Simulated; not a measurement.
Crystal: TiO.

```
Ti O
1.0
     3.03100    0.00000    0.00000
    -1.51550    2.62492    0.00000
     0.00000    0.00000    3.23770
Ti O
1 1
Direct
  0.66667 0.33333 0.00000
  0.00000 0.00000 0.50000
```

Base run:

| Item | Value |
| --- | --- |
| Program | unnamed code |
| Functional | r2SCAN |
| Potentials or basis | built-in PAW |
| Cutoff | 500 eV (not typed: the program's choice for these potentials) |
| k mesh | 10 × 10 × 8 |
| Occupations | fermi-dirac, width 0.05 eV |
| Spin | no spin polarisation |

Its results: band gap on the k mesh 0.17 eV, direct; pressure -39.6 GPa.

Question: The run is repeated on the same cell with these changes: functional from r2SCAN to LDA; cutoff from 500 eV (not typed: the program's choice for these potentials) to 420 eV (not typed: the program's choice for these potentials). What comes out?

Answer: Band gap on the k mesh none (metal or under the smearing width); pressure -45.1 GPa.

r2SCAN gives the wider gap, since meta-GGAs in the generalised Kohn-Sham scheme recover part of the derivative discontinuity.

Caveats: the pressure on the cell as given is tens of GPa; the PAW data sets come from PBE, with cores solved anew for the run's functional, which leaves a small shift of forces and pressure; semilocal functionals often make such compounds metallic where correlation or magnetic order opens a gap, which also shifts bond lengths (some runs).

Wall-clock times with 2 atoms in the input: LDA band structure, 3.5 s; r2SCAN band structure, 6.6 s. They ran on 2 threads of Arm Neoverse V1. Launch command: `dft run input.yaml --threads 2 --pin off --max-ram 5632MiB --backend cpu --events-out ev --progress --plain --runs-dir out`. This isn't a like-for-like benchmark. The hosts were shared, so the times are rough. The program was a development build.
